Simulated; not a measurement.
**SnSe2: from a guess to a relaxed structure**

The task: take a trial cell of SnSe2 to zero force and stress.

Computed with an electronic-structure code (DFT PBE+D3(BJ), scalar-relativistic, plane waves, PAW, unless a step's input says otherwise).

1 further run of the same task is left out (it didn't finish). Runs told in other sessions of the task aren't counted.

### Step 1. The structure to begin with

It takes space group P3m1 (No. 156, trigonal). The conventional cell has a = 4.045 Å, b = 4.045 Å, c = 25.000 Å, α = 90.00°, β = 90.00°, γ = 120.00°. Sn (site symmetry 3m) is surrounded by 4 Se at 2.48 to 2.62 Å. Se (site symmetry 3m) has 1 Sn at 2.48 Å in its first shell of neighbours. Around Se (site symmetry 3m) lie 3 Sn at 2.62 Å.

Structure file:

```
Sn Se
1.0
     4.04507    0.00000    0.00000
    -2.02254    3.50314    0.00000
     0.00000    0.00000   25.00000
Sn Se
2 4
Direct
  0.00000 0.00000 0.33795
  0.33333 0.66667 0.61079
  0.00000 0.00000 0.43700
  0.66667 0.33333 0.29016
  0.33333 0.66667 0.70984
  0.66667 0.33333 0.56300
```

Recipe of the guess: sheets of the InSe2 type as a bilayer. Its size is a rough estimate.

Only a and b are periodic; c spans vacuum, so the box's volume, pressure and space group aren't properties of the sheet.

### Step 2. The guess as it stands, on a coarse mesh

The input, input.yaml:

```yaml
crystal:
  lattice:
    - [4.04507386, 0.0, 0.0]
    - [-2.02253693, 3.50313712, 0.0]
    - [0.0, 0.0, 25.0]
  atoms:
    - { symbol: Sn, position: [0.0, 0.0, 0.33794884] }
    - { symbol: Sn, position: [0.33333333, 0.66666667, 0.61079378] }
    - { symbol: Se, position: [0.0, 0.0, 0.437] }
    - { symbol: Se, position: [0.66666667, 0.33333333, 0.29015506] }
    - { symbol: Se, position: [0.33333333, 0.66666667, 0.70984494] }
    - { symbol: Se, position: [0.66666667, 0.33333333, 0.563] }
  periodic: [true, true, false]
basis:
  ecutwfc: 420
kpoints:
  mp_grid: { grid: [6, 6, 1] }
hamiltonian:
  xc: pbe
  dispersion: d3bj
scf:
  occupations: { method: gaussian, width: 0.1 }
  lower_state_search: "off"
output:
  forces: true
  stress: true
  eigenvalues: true
```

Started as:

```bash
$ dft run input.yaml --threads 1 --pin off --max-ram 2560MiB --backend cpu --events-out ev --progress --plain --runs-dir out
```

Output, cut to the lines that bear on the results:

```text
Warning: crystal.periodic: the lattice vector that does not repeat stood 0.000° off the slab's normal, 25.000 Å along it as the deck builds it. The run solves the slab on a vector along the normal, 44.784 Å long, with every atom where it was (on the deck's vector they left 14.51 Å outside [...]
Warning: the atoms were moved onto the symmetric positions of the space group found under crystal.symmetry.tolerance 1.0e-5 (fractional; no operation is sought that the atoms, as they stand in a round, miss by more than twice it, and no atom is moved by as much as it), and the run uses [...]
Warning: RAYON_NUM_THREADS=1 ignored (pool sized by the plan → 1); use --threads N
[...]
Pseudopotentials: kind: paw
Pseudopotential: Sn, paw, valence charge 14, recommended cutoff 420 eV (normal), Sn.paw
Pseudopotential: Se, paw, valence charge 16, recommended cutoff 420 eV (normal), Se.paw
Functional definition: PBE
[...]
Crystal: 6 atoms, lattice volume = 634.616 Å³
[...]
SCF iter  11: F=-33925.647066 eV  HF=-33925.647066 eV  |F-HF|=3.17e-9  |Δ(HF+E_count)|=   3.49e-8  Δρ=1.71e-6  dr2=4.85e-8  ethr=1.09e-10  ⟨swp⟩=18.7  Hψ=2315  notcnv=0
[...]
SCF converged after 11 iterations
Free energy (F): -33925.647066 eV
[...]
E sigma→0 (E₀):  -33925.627260 eV
Entropy (-TS):   -0.039612 eV (-6.602 meV/atom)
Fermi energy:    -4.785444 eV
[...]
--- Forces (eV/Å), atoms counted from 1 ---
  atom   1  Sn    -0.00000000     0.00000000     1.87974365
  atom   2  Sn     0.00000000    -0.00000000     1.93697049
  atom   3  Se    -0.00000000     0.00000000    -0.45199114
  atom   4  Se     0.00000000    -0.00000000    -1.18245337
  atom   5  Se     0.00000000    -0.00000000    -0.76145936
  atom   6  Se    -0.00000000     0.00000000    -1.42078307
[...]
--- 2D stress c σ (N/m, compression-positive) ---
        3.226055       0.000000       0.000000
        0.000000       3.226055       0.000000
        0.000000       0.000000       0.000000
  P = ½ c Tr σ = 3.2261 N/m
--- Band table (eV; the first three rows and the last of 7) ---
[...]
  ° read free of the cell's end (the report's vacuum.weakly_bound_levels)
```

Wall time 46 s (1 thread of Arm Neoverse N1, shared host); peak memory 0.71 GiB.

From the probe: largest force 1.94 eV/Å, gap on this mesh none (metal). A cheap, loose relaxation comes first.

(Continued in part 2 of 3.)
